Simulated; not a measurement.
# Nb2O5: from a guess to a relaxed structure, part 2 of 2

Aim: relax a trial structure of Nb2O5 and see where it ends.

DFT PBE, scalar-relativistic, plane waves, PAW.

## 4. Full relaxation

The end of the coarse run is made exact in the group found at a tolerance of 0.06 Å and reduced to its primitive cell.

input.yaml reads:

```yaml
crystal:
  lattice:
    - [6.4962144242, -1.9208996432, 0.0]
    - [6.4962144242, 1.9208996432, 0.0]
    - [-0.0466658128, 0.0, 4.0248576004]
  atoms:
    - { symbol: Nb, position: [0.8540068881, 0.8540068881, 0.9335910845] }
    - { symbol: Nb, position: [0.1459931119, 0.1459931119, 0.0664089155] }
    - { symbol: O, position: [0.8521069078, 0.8521069078, 0.4917888887] }
    - { symbol: O, position: [0.1478930922, 0.1478930922, 0.5082111113] }
    - { symbol: O, position: [0.0, 0.0, 0.0] }
    - { symbol: O, position: [0.6845714314, 0.6845714314, 0.0037201634] }
    - { symbol: O, position: [0.3154285686, 0.3154285686, 0.9962798366] }
basis:
  ecutwfc: 420
kpoints:
  mp_grid: { grid: [8, 8, 8] }
hamiltonian:
  xc: pbe
scf:
  occupations: { method: gaussian, width: 0.02 }
output:
  forces: true
  stress: true
  eigenvalues: true
  write_density: true
  write_potential: true
  elf: true
  volumetric_format: npy
relax:
  adjacent_minimum: "off"
  f_tol: 0.01
  max_steps: 80
  cell: { stress_tol: 0.05 }
```

Launch:

```console
dft run input.yaml --threads 1 --pin off --max-ram 2560MiB --backend cpu --events-out ev --progress --plain --runs-dir out
```

Output:

```text
Warning: RAYON_NUM_THREADS=1 ignored (pool sized by the plan → 1); use --threads N
Engine: dft, x86_64-unknown-linux-gnu
Pseudopotentials: kind: paw
Pseudopotential: Nb, paw, valence charge 13, recommended cutoff 420 eV (normal), Nb.paw
Pseudopotential: O, paw, valence charge 6, recommended cutoff 420 eV (normal), O.paw
Functional definition: PBE
  parameter kappa = 0.804
  parameter beta = 0.06672455060314922
  exchange = pbe_x(kappa = kappa, mu = beta*pi^2/3)
  correlation = pbe_c(beta = beta)
Crystal: 7 atoms, lattice volume = 100.449 Å³
Basis set: ecut = 420 eV, 1977 PW (Γ), exchange–correlation on 96×96×54 points (8 copies of the dense FFT grid, shifted against one another)
Bands: 35, of which v1, the nominal top of the filled ones, is band 28 counted from 1 (27 counted from 0)
Symmetry: 4 space group operations
Space group: C2/m (ITA 12), of the structure as read, at distance tolerance 4.6e-5 Å
k-points: 150 of 512
Non-local potential: Nb, projectors of the file, l = 0: 3, l = 1: 2, l = 2: 2, l = 3: 1
Non-local potential: O, projectors of the file, l = 0: 2, l = 1: 2, l = 2: 1
PAW form: soft (Blöchl's): semilocal exchange-correlation on the pseudo side does not see the compensation charge
PAW one-centre angular grid: Nb, 590 points (default); XC on 64 Gauss nodes
PAW one-centre angular grid: O, 110 points (default); XC on 64 Gauss nodes
Initial density: superposition of atomic densities (neutral atoms: chi_scale 0, normalization atom), corrected by the library's trained network
Initial wavefunctions: pseudopotential atomic-orbital guess
Functional: x = pbe(κ = 0.804, μ = 0.2195149727645171), c = pbe(β = 0.06672455060314922)
SCF iter   1: F=—  HF=-11948.036943 eV  |F-HF|=—  |Δ(HF+E_count)|=         —  Δρ=4.08e-3  dr2=1.27e-2  ethr=1.77e-3  ⟨swp⟩=6.2  Hψ=21136  notcnv=0
preconditioner: auto → Resta (q_TF=auto, 2.475 Å⁻¹)  ε∞=5.9  [insulator: Δε(μ)=2.313 eV  Ē_g=10.585 eV  σ=0.020 eV  W_gap=1.00  n_scr=28 (ndim 8)  ℏωp=23.4 eV  f_vac=0.166  D(μ)=0.00/eV (n_scr^D=0)  ε∞_Penn≈5.9]
SCF iter   2: F=—  HF=-11948.037195 eV  |F-HF|=—  |Δ(HF+E_count)|=   2.52e-4  Δρ=2.07e-3  dr2=2.59e-3  ethr=2.27e-5  ⟨swp⟩=2.2  Hψ=10042  notcnv=0  defer=191
SCF iter   3: F=—  HF=-11948.037403 eV  |F-HF|=—  |Δ(HF+E_count)|=   2.08e-4  Δρ=1.01e-3  dr2=5.50e-4  ethr=4.62e-6  ⟨swp⟩=2.0  Hψ=7777  notcnv=0  defer=191
SCF iter   4: F=—  HF=-11948.037756 eV  |F-HF|=—  |Δ(HF+E_count)|=   3.53e-4  Δρ=4.20e-4  dr2=1.39e-4  ethr=9.82e-7  ⟨swp⟩=2.8  Hψ=8809  notcnv=0  defer=191
SCF iter   5: F=—  HF=-11948.037817 eV  |F-HF|=—  |Δ(HF+E_count)|=   6.11e-5  Δρ=1.28e-4  dr2=1.51e-5  ethr=2.48e-7  ⟨swp⟩=2.0  Hψ=7592  notcnv=0  defer=191
SCF iter   6: F=—  HF=-11948.037375 eV  |F-HF|=—  |Δ(HF+E_count)|=   4.41e-4  Δρ=3.71e-5  dr2=1.59e-6  ethr=2.70e-8  ⟨swp⟩=2.1  Hψ=8770  notcnv=0  defer=191
SCF iter   7: F=—  HF=-11948.037377 eV  |F-HF|=—  |Δ(HF+E_count)|=   2.08e-6  Δρ=2.59e-5  dr2=5.75e-7  ethr=2.84e-9  ⟨swp⟩=2.0  Hψ=8045  notcnv=0  defer=191
SCF iter   8: F=-11948.037378 eV  HF=-11948.037378 eV  |F-HF|=3.30e-8  |Δ(HF+E_count)|=   5.26e-8  Δρ=7.83e-6  dr2=5.91e-8  ethr=1.79e-10  ⟨swp⟩=11.4  Hψ=36876  notcnv=0
SCF 1 converged in 8 iterations: F = -11948.037378 eV  dr2 = 5.91e-8
relax step   1: F+E_penalty+E_count = -11948.03737756 eV  Δ(F+E_penalty+E_count) = +0.000e0 eV  max|allowed force component| = 3.130e-2 eV/Å  Δτ_max = 0.0000 Å  P = +0.021 GPa  Ω = 100.449 Å³  (8 SCF iters, dr2 threshold 1.00e-7 eV, accepted)
Crystal: 7 atoms, lattice volume = 100.400 Å³
Initial density: handed on by an earlier stage of this run
Initial wavefunctions: those handed on with the density
iter 1 solved again at ethr=3.39e-7 eV; its pass at ethr=3.10e-3 eV (dr2=1.90e-4 eV) is discarded
SCF iter   1: F=—  HF=-11948.038214 eV  |F-HF|=—  |Δ(HF+E_count)|=         —  Δρ=6.09e-4  dr2=1.85e-4  ethr=3.39e-7  ⟨swp⟩=2.1  Hψ=26163  notcnv=0
preconditioner: auto → Resta (q_TF=auto, 2.475 Å⁻¹)  ε∞=5.9  [insulator: Δε(μ)=2.344 eV  Ē_g=10.602 eV  σ=0.020 eV  W_gap=1.00  n_scr=28 (ndim 8)  ℏωp=23.4 eV  f_vac=0.166  D(μ)=0.00/eV (n_scr^D=0)  ε∞_Penn≈5.9]
SCF iter   2: F=—  HF=-11948.038194 eV  |F-HF|=—  |Δ(HF+E_count)|=   1.92e-5  Δρ=3.13e-4  dr2=4.63e-5  ethr=3.31e-7  ⟨swp⟩=2.0  Hψ=7805  notcnv=0
SCF iter   3: F=—  HF=-11948.037753 eV  |F-HF|=—  |Δ(HF+E_count)|=   4.41e-4  Δρ=1.65e-4  dr2=1.48e-5  ethr=8.26e-8  ⟨swp⟩=2.0  Hψ=7805  notcnv=0
SCF iter   4: F=—  HF=-11948.037752 eV  |F-HF|=—  |Δ(HF+E_count)|=   7.33e-7  Δρ=1.90e-5  dr2=3.45e-7  ethr=2.64e-8  ⟨swp⟩=2.7  Hψ=9063  notcnv=0
SCF iter   5: F=—  HF=-11948.037752 eV  |F-HF|=—  |Δ(HF+E_count)|=   1.11e-7  Δρ=1.04e-5  dr2=1.10e-7  ethr=1.09e-10  ⟨swp⟩=9.2  Hψ=33819  notcnv=0
SCF iter   6: F=-11948.037752 eV  HF=-11948.037752 eV  |F-HF|=6.23e-9  |Δ(HF+E_count)|=  1.06e-10  Δρ=4.91e-6  dr2=2.36e-8  ethr=1.09e-10  ⟨swp⟩=8.3  Hψ=31841  notcnv=0
SCF 2 converged in 6 iterations: F = -11948.037752 eV  dr2 = 2.36e-8
relax step   2: F+E_penalty+E_count = -11948.03775243 eV  Δ(F+E_penalty+E_count) = -3.749e-4 eV  max|allowed force component| = 1.668e-2 eV/Å  Δτ_max = 0.0046 Å  P = +0.021 GPa  Ω = 100.400 Å³  energy of the carried Pulay correction = +1.778e-4 eV  (6 SCF iters, dr2 threshold 6.12e-8 eV, accepted)
Crystal: 7 atoms, lattice volume = 100.413 Å³
iter 1 solved again at ethr=2.87e-8 eV; its pass at ethr=3.10e-3 eV (dr2=1.61e-5 eV) is discarded
SCF iter   1: F=—  HF=-11948.038198 eV  |F-HF|=—  |Δ(HF+E_count)|=         —  Δρ=1.68e-4  dr2=2.28e-5  ethr=2.87e-8  ⟨swp⟩=2.4  Hψ=26494  notcnv=0
preconditioner: auto → Resta (q_TF=auto, 2.475 Å⁻¹)  ε∞=5.9  [insulator: Δε(μ)=2.339 eV  Ē_g=10.600 eV  σ=0.020 eV  W_gap=1.00  n_scr=28 (ndim 8)  ℏωp=23.4 eV  f_vac=0.167  D(μ)=0.00/eV (n_scr^D=0)  ε∞_Penn≈5.9]
SCF iter   2: F=—  HF=-11948.037758 eV  |F-HF|=—  |Δ(HF+E_count)|=   4.39e-4  Δρ=8.40e-5  dr2=5.65e-6  ethr=2.87e-8  ⟨swp⟩=2.0  Hψ=9001  notcnv=0
SCF iter   3: F=—  HF=-11948.037757 eV  |F-HF|=—  |Δ(HF+E_count)|=   1.00e-6  Δρ=4.89e-5  dr2=2.11e-6  ethr=1.01e-8  ⟨swp⟩=2.0  Hψ=7830  notcnv=0
SCF iter   4: F=—  HF=-11948.037757 eV  |F-HF|=—  |Δ(HF+E_count)|=   3.84e-7  Δρ=1.03e-5  dr2=8.92e-8  ethr=3.76e-9  ⟨swp⟩=2.0  Hψ=7805  notcnv=0
SCF iter   5: F=—  HF=-11948.037757 eV  |F-HF|=—  |Δ(HF+E_count)|=   4.25e-9  Δρ=5.27e-6  dr2=2.73e-8  ethr=3.88e-11  ⟨swp⟩=8.0  Hψ=31959  notcnv=0
SCF iter   6: F=-11948.037757 eV  HF=-11948.037757 eV  |F-HF|=9.60e-10  |Δ(HF+E_count)|=   2.34e-9  Δρ=1.74e-6  dr2=2.89e-9  ethr=3.88e-11  ⟨swp⟩=8.0  Hψ=29659  notcnv=0
SCF 3 converged in 6 iterations: F = -11948.037757 eV  dr2 = 2.89e-9
relax step   3: F+E_penalty+E_count = -11948.03775690 eV  Δ(F+E_penalty+E_count) = -4.467e-6 eV  max|allowed force component| = 8.749e-3 eV/Å  Δτ_max = 0.0011 Å  P = -0.008 GPa  Ω = 100.413 Å³  energy of the carried Pulay correction = +1.310e-4 eV  (6 SCF iters, dr2 threshold 2.17e-8 eV, accepted)
Crystal: 7 atoms, lattice volume = 100.411 Å³
iter 1 solved again at ethr=4.73e-9 eV; its pass at ethr=3.10e-3 eV (dr2=2.65e-6 eV) is discarded
SCF iter   1: F=—  HF=-11948.038202 eV  |F-HF|=—  |Δ(HF+E_count)|=         —  Δρ=8.02e-5  dr2=3.07e-6  ethr=4.73e-9  ⟨swp⟩=2.2  Hψ=25504  notcnv=0
preconditioner: auto → Resta (q_TF=auto, 2.475 Å⁻¹)  ε∞=5.9  [insulator: Δε(μ)=2.339 eV  Ē_g=10.600 eV  σ=0.020 eV  W_gap=1.00  n_scr=28 (ndim 8)  ℏωp=23.4 eV  f_vac=0.166  D(μ)=0.00/eV (n_scr^D=0)  ε∞_Penn≈5.9]
SCF iter   2: F=—  HF=-11948.037768 eV  |F-HF|=—  |Δ(HF+E_count)|=   4.34e-4  Δρ=3.76e-5  dr2=9.22e-7  ethr=4.73e-9  ⟨swp⟩=2.1  Hψ=9464  notcnv=0
SCF iter   3: F=—  HF=-11948.037768 eV  |F-HF|=—  |Δ(HF+E_count)|=   8.67e-8  Δρ=2.14e-5  dr2=2.67e-7  ethr=1.65e-9  ⟨swp⟩=2.0  Hψ=6920  notcnv=0
SCF iter   4: F=—  HF=-11948.037768 eV  |F-HF|=—  |Δ(HF+E_count)|=   1.94e-8  Δρ=4.64e-6  dr2=2.14e-8  ethr=4.77e-10  ⟨swp⟩=2.0  Hψ=7758  notcnv=0
SCF iter   5: F=—  HF=-11948.037768 eV  |F-HF|=—  |Δ(HF+E_count)|=   3.56e-9  Δρ=3.06e-6  dr2=1.12e-8  ethr=1.27e-11  ⟨swp⟩=8.0  Hψ=30241  notcnv=0
SCF iter   6: F=-11948.037768 eV  HF=-11948.037768 eV  |F-HF|=1.09e-10  |Δ(HF+E_count)|=  6.91e-10  Δρ=1.08e-6  dr2=1.35e-9  ethr=1.27e-11  ⟨swp⟩=7.8  Hψ=28490  notcnv=0
SCF 4 converged in 6 iterations: F = -11948.037768 eV  dr2 = 1.35e-9
relax step   4: F+E_penalty+E_count = -11948.03776801 eV  Δ(F+E_penalty+E_count) = -1.111e-5 eV  max|allowed force component| = 1.559e-3 eV/Å  Δτ_max = 0.0004 Å  P = +0.006 GPa  Ω = 100.411 Å³  energy of the carried Pulay correction = +1.363e-4 eV  (6 SCF iters, dr2 threshold 7.10e-9 eV, accepted)
Initial wavefunctions: pseudopotential atomic-orbital guess (no wavefunctions were taken with the density)
iter 1 solved again at ethr=4.69e-8 eV; its pass at ethr=3.10e-3 eV (dr2=2.63e-5 eV) is discarded
SCF iter   1: F=—  HF=-11948.038112 eV  |F-HF|=—  |Δ(HF+E_count)|=         —  Δρ=1.75e-5  dr2=5.86e-8  ethr=4.69e-8  ⟨swp⟩=4.1  Hψ=37954  notcnv=0
SCF iter   2: F=—  HF=-11948.037681 eV  |F-HF|=—  |Δ(HF+E_count)|=   4.31e-4  Δρ=1.12e-5  dr2=5.98e-8  ethr=1.05e-10  ⟨swp⟩=3.0  Hψ=12930  notcnv=0
SCF iter   3: F=—  HF=-11948.037681 eV  |F-HF|=—  |Δ(HF+E_count)|=   2.88e-7  Δρ=6.29e-6  dr2=6.30e-9  ethr=1.05e-10  ⟨swp⟩=2.0  Hψ=6754  notcnv=0
SCF iter   4: F=—  HF=-11948.037682 eV  |F-HF|=—  |Δ(HF+E_count)|=   2.68e-7  Δρ=2.87e-6  dr2=1.88e-9  ethr=1.13e-11  ⟨swp⟩=2.2  Hψ=7617  notcnv=0
SCF iter   5: F=—  HF=-11948.037682 eV  |F-HF|=—  |Δ(HF+E_count)|=   4.89e-8  Δρ=4.69e-7  dr2=1.56e-10  ethr=3.35e-12  ⟨swp⟩=2.2  Hψ=8208  notcnv=0
SCF iter   6: F=-11948.037682 eV  HF=-11948.037682 eV  |F-HF|=2.91e-11  |Δ(HF+E_count)|=  1.82e-11  Δρ=2.53e-7  dr2=4.54e-11  ethr=1.00e-12  ⟨swp⟩=6.1  Hψ=23839  notcnv=0
SCF 5 converged in 6 iterations: F = -11948.037682 eV  dr2 = 4.54e-11
relax step   5: F+E_penalty+E_count = -11948.03768170 eV  Δ(F+E_penalty+E_count) = +8.631e-5 eV  max|allowed force component| = 1.569e-3 eV/Å  Δτ_max = 0.0000 Å  P = +0.004 GPa  Ω = 100.411 Å³  stress off target by 2.43e-2 GPa  SCF on the basis re-selected at this cell (its energy is not comparable with the rows above)  (6 SCF iters)
basis re-selected at this cell: Δ(F+E_penalty+E_count) = +8.631e-5 eV, ΔP = -0.002 GPa vs the last step (what re-selecting the basis moved, of the pressure what is left beyond the Pulay correction that the steps carried, after the strain that the cell walked since its last selection, with what the two solves' SCF thresholds leave and, on support functions, any second-order correction that the steps lacked; it is no measure of the basis error at this ecutwfc). This SCF's stress stands 2.43e-2 GPa from its target on what of the cell is left free (relax.cell.stress_tol is 5.00e-2 GPa) and its largest allowed force component is 1.57e-3 eV/Å (relax.f_tol is 1.00e-2 eV/Å): within both
SCF converged after 6 iterations
Free energy (F): -11948.037682 eV
Harris-Foulkes:  -11948.037682 eV  (|F-HF|=2.91e-11)
Internal energy: -11948.037682 eV  (E = F + TS)
E sigma→0 (E₀):  -11948.037682 eV
Fermi energy:    7.190463 eV
--- Per-component energies (eV) ---
  E_band       = -496.627385
  E_kinetic    = 1659.350319
  E_local      = -4759.710364  (includes V_loc(G=0)·N_el)
  E_nonlocal   = 469.385916
  E_hartree    = 1708.815520
  E_xc         = -718.279132
  E_vxc        = -893.854637  (∫ρ·V_xc dr)
  E_paw        = -6933.740919  (= ΣΔE_a)
  E_vpaw       = -389.441925  (= ΣTr[D̂ρ^β])
  E_aug_tail   = 0.012223  (compensation charges beyond the density's cutoff)
  E_ewald      = -3373.871245
  E_smearing   = -0.000000  (= −TS)
  E_closure    = -0.000000  (closes the sum)
  Σ components = -11948.037682   (vs F -11948.037682, Δ=0.00e0)
--- Forces (eV/Å), atoms counted from 1 ---
  atom   1  Nb     0.00156917    -0.00000000    -0.00074453
  atom   2  Nb    -0.00156917     0.00000000     0.00074453
  atom   3  O     -0.00037419     0.00000000     0.00087324
  atom   4  O      0.00037419    -0.00000000    -0.00087324
  atom   5  O      0.00000000     0.00000000     0.00000000
  atom   6  O     -0.00134541     0.00000000     0.00102877
  atom   7  O      0.00134541    -0.00000000    -0.00102877
  max |Σ_I F_I| component: 0.00e0 eV/Å
--- Stress (GPa, compression-positive) ---
       -0.019062       0.000000       0.001408
        0.000000       0.006101       0.000000
        0.001408       0.000000       0.024208
  P = ⅓ Tr σ = 0.0037 GPa (0.037 kbar)
--- Band table (eV; the first three rows and the last of 150) ---
  k-point 0: bands = ["-48.7077", "-48.6867", "-25.0690", "-24.9105", "-24.8987", "-24.8262", "-24.7602", "-24.7592", "-11.6433", "-11.0623", "-10.4061", "-10.3224", "-10.2762", "1.5675", "1.6283", "1.7053", "3.2711", "3.2872", "3.7741", "4.0298", "4.1102", "4.3351", "4.5829", "4.6115", "4.8117", "4.9726", "5.1217", "5.2706", "8.5849", "8.9710", "9.2348", "10.4462", "10.6292", "11.2538", "11.5173"]
  k-point 1: bands = ["-48.7074", "-48.6865", "-25.0683", "-24.9274", "-24.9147", "-24.8256", "-24.7597", "-24.7591", "-11.6280", "-11.0575", "-10.3923", "-10.2162", "-10.1438", "1.5552", "1.6193", "1.6846", "2.8698", "3.2832", "3.4324", "3.9299", "4.0633", "4.2500", "4.4089", "4.6694", "4.7292", "4.7687", "4.9547", "5.1951", "8.8029", "9.2338", "9.5063", "10.5604", "10.6996", "11.2631", "11.7565"]
  k-point 2: bands = ["-48.7068", "-48.6859", "-25.0668", "-24.9678", "-24.9530", "-24.8241", "-24.7584", "-24.7583", "-11.5977", "-11.0480", "-10.3833", "-9.9086", "-9.8055", "1.4679", "1.5962", "1.6286", "2.3197", "2.5562", "3.0139", "3.2542", "3.7040", "4.0326", "4.2668", "4.3820", "4.5736", "4.8259", "4.8428", "5.4596", "9.2306", "9.8409", "10.1245", "10.9101", "10.9298", "11.3010", "12.2560"]
  k-point 149: bands = ["-48.7039", "-48.6871", "-25.0302", "-25.0220", "-24.9386", "-24.8667", "-24.8260", "-24.7524", "-11.4328", "-11.0706", "-10.4678", "-9.3853", "-9.2842", "0.7086", "1.0841", "1.2179", "1.4218", "2.2632", "2.5967", "3.1074", "3.5458", "3.6453", "3.7842", "4.4519", "4.5644", "4.6485", "5.0321", "5.9069", "9.3973", "10.6241", "10.7978", "11.2034", "11.3183", "11.7089", "11.7423"]
--- Relaxed structure (4 steps of the walk, 4 accepted, 1 SCFs on fresh bases) ---
  F+E_penalty+E_count = -11948.03768170 eV   max|allowed force component| = 1.569e-3 eV/Å   (the final SCF, on the basis selected at the relaxed cell)
  cell:  # Å, volume = 100.4114 Å³
    - [6.488536680491735, -1.9221425081672778, 0.0011816310546556362]
    - [6.488536680491735, 1.9221425081672778, 0.0011816310546556357]
    - [-0.0458785566308126, -3.6039101796213284e-19, 4.025499541356576]
  atoms:
    - { symbol: Nb, position: [0.8538644021922064, 0.8538644021922064, 0.9328170221247227] }
    - { symbol: Nb, position: [0.14613559780779392, 0.14613559780779392, 0.06718297787527704] }
    - { symbol: O, position: [0.8523212701395949, 0.8523212701395949, 0.49096249307350964] }
    - { symbol: O, position: [0.14767872986040523, 0.14767872986040523, 0.5090375069264902] }
    - { symbol: O, position: [4.179349357341422e-21, 4.179349357341409e-21, 1.9241180684926014e-21] }
    - { symbol: O, position: [0.6846569368015413, 0.6846569368015413, 0.003723311650843015] }
    - { symbol: O, position: [0.3153430631984588, 0.3153430631984588, 0.9962766883491568] }
```

Run time: 2.1 min. Hardware: 1 thread of Intel Xeon Platinum 8488C (Sapphire Rapids), shared host; peak memory 0.72 GiB.

The steps of the relaxation:

```
step  energy from step 1 (eV/cell)  largest force component (eV/Å)  pressure (GPa)  volume (Å³)
   1                        0.0000                          0.0313            0.02       100.45
   2                       -0.0004                          0.0167            0.02       100.40
   3                       -0.0004                          0.0087           -0.01       100.41
   4                       -0.0004                          0.0016            0.01       100.41
   5                       -0.0003                          0.0016            0.00       100.41
```

Step 1 is the start. Step 5 repeats the geometry before it on a plane-wave basis chosen anew for that cell, so its energy need not be comparable with the rows above.

Lengths and angles in the start's conventional setting:

|  | before | after | change |
| --- | --- | --- | --- |
| a (Å) | 12.992 | 12.977 | -0.1 % |
| b (Å) | 3.842 | 3.844 | +0.1 % |
| c (Å) | 4.025 | 4.026 | 0.0 % |
| β (°) | 90.66 | 90.64 | 0.0 % |
| volume (Å³/atom) | 14.35 | 14.34 | 0.0 % |
| shortest distance (Å) | 1.778 | 1.779 | 0.0 % |
| space group (0.01 Å) | C2/m | C2/m | same |

The run keeps the 4 symmetry operations of the start, so it could not have lowered the symmetry.

The maps below are laid out on this run's own conventional cell (a, b, c = 12.977, 3.844, 4.026 Å).

Density in a lattice plane of the grid's cell (edges 12.98 and 4.03 Å, at 0.000 of the third edge), which holds Nb and O.

Ten even steps from '0' (0.00 e/Å³) to '9' (7.70 e/Å³):
```
100000011000000011015510
000110000000000000001100
000781000000000000018700
000110000000000000001100
101551011000000011000000
931661178100000187116613
```
Columns run along the first of these edges and rows up along the second, over one cell in 24 and 6 even steps from the bottom left corner. Atoms in the plane (fractional): Nb at (0.85, 0.93), Nb at (0.15, 0.07), O at (0.85, 0.49), O at (0.15, 0.51), O at (0.00, 0.00), O at (0.68, 0.00), O at (0.32, 1.00).

ELF in the same plane.

Values, 6 rows by 12 columns:
```
0.82 0.12 0.33 0.40 0.81 0.14 0.00 0.12 0.82 0.30 0.71 0.33
0.15 0.38 0.83 0.04 0.15 0.02 0.00 0.01 0.13 0.07 0.56 0.34
0.00 0.74 0.52 0.20 0.00 0.00 0.00 0.00 0.00 0.20 0.52 0.74
0.15 0.34 0.56 0.07 0.13 0.01 0.00 0.02 0.15 0.04 0.83 0.38
0.82 0.33 0.71 0.30 0.82 0.12 0.00 0.14 0.81 0.40 0.33 0.12
0.21 0.40 0.65 0.59 0.48 0.26 0.00 0.26 0.48 0.59 0.65 0.40
```
Columns run along the first of these edges and rows up along the second, over one cell in 12 and 6 even steps from the bottom left corner. Atoms in the plane (fractional): Nb at (0.85, 0.93), Nb at (0.15, 0.07), O at (0.85, 0.49), O at (0.15, 0.51), O at (0.00, 0.00), O at (0.68, 0.00), O at (0.32, 1.00).

Both are smooth fields of the valence electrons: close to the nuclei they are not physical.

Outside the cores ELF peaks at 0.87 in the shell around O, 0.6 Å from O; 0.84 beside O, off the lines to its neighbours, 0.6 Å from O.

## 5. Changing settings: xc_grid 1

input.yaml reads:

```yaml
crystal:
  lattice:
    - [6.4885366805, -1.9221425082, 0.0011816311]
    - [6.4885366805, 1.9221425082, 0.0011816311]
    - [-0.0458785566, 0.0, 4.0254995414]
  atoms:
    - { symbol: Nb, position: [0.8538644022, 0.8538644022, 0.9328170221] }
    - { symbol: Nb, position: [0.1461355978, 0.1461355978, 0.0671829779] }
    - { symbol: O, position: [0.8523212701, 0.8523212701, 0.4909624931] }
    - { symbol: O, position: [0.1476787299, 0.1476787299, 0.5090375069] }
    - { symbol: O, position: [0.0, 0.0, 0.0] }
    - { symbol: O, position: [0.6846569368, 0.6846569368, 0.0037233117] }
    - { symbol: O, position: [0.3153430632, 0.3153430632, 0.9962766883] }
basis:
  ecutwfc: 420
  xc_grid: 1
kpoints:
  mp_grid: { grid: [8, 8, 8] }
hamiltonian:
  xc: pbe
scf:
  occupations: { method: gaussian, width: 0.02 }
output:
  forces: true
  eigenvalues: true
  stress: true
```

Launch:

```console
dft run input.yaml --threads 1 --pin off --max-ram 2560MiB --backend cpu --events-out ev --progress --plain --runs-dir out
```

Output, cut to the lines that bear on the results:

```text
Warning: RAYON_NUM_THREADS=1 ignored (pool sized by the plan → 1); use --threads N
[...]
Pseudopotentials: kind: paw
Pseudopotential: Nb, paw, valence charge 13, recommended cutoff 420 eV (normal), Nb.paw
Pseudopotential: O, paw, valence charge 6, recommended cutoff 420 eV (normal), O.paw
Functional definition: PBE
[...]
Crystal: 7 atoms, lattice volume = 100.411 Å³
Basis set: ecut = 420 eV, 1977 PW (Γ)
[...]
  atom   4  O      0.00050438    -0.00000000    -0.00184007
  atom   5  O      0.00000000     0.00000000    -0.00000000
  atom   6  O     -0.00124618     0.00000000     0.00081526
  atom   7  O      0.00124618    -0.00000000    -0.00081526
[...]
--- Stress (GPa, compression-positive) ---
       -0.016404       0.000000       0.001279
        0.000000       0.006429      -0.000000
        0.001278      -0.000000       0.024850
  P = ⅓ Tr σ = 0.0050 GPa (0.050 kbar)
--- Band table (eV; the first three rows and the last of 150) ---
[...]
```

Wall time 20 s (1 thread of Intel Xeon Platinum 8488C (Sapphire Rapids), shared host); peak memory 0.66 GiB.

| run | ending | energy change | pressure (GPa) | gap (eV) | force (eV/Å) | cycles | time |
| --- | --- | --- | --- | --- | --- | --- | --- |
| step 4 | converged | 0 | 0.0 | 2.34 | 0.00 | - | 2.1 min |
| variant | converged | -0.1 meV/atom | 0.0 | 2.34 | 0.00 | 8 | 20 s |

Changing the numerical grids leaves the energy as it was (-0.1 meV/atom).

## 6. What came out

What follows sums up all 2 parts.

| quantity | value |
| --- | --- |
| symmetry at the end (tolerance 0.02 Å) | space group C2/m (No. 12) |
| conventional cell | a = 12.977 Å, b = 3.844 Å, c = 4.026 Å, α = 90.00°, β = 90.64°, γ = 90.00° |
| volume | 14.34 Å³/atom |
| energy over the elements (uncorrected; H, N, O, F and Cl as molecules) | -2.66 eV/atom |
| gap on the mesh | 2.34 eV |

**Reading.** The space group C2/m (No. 12) is kept, at nearly the size of the first guess. A negative formation energy is needed for stability but isn't enough; other structures and compounds were not set against it here. No finished test with a distortion of lower symmetry is shown, so the end may be a saddle point.
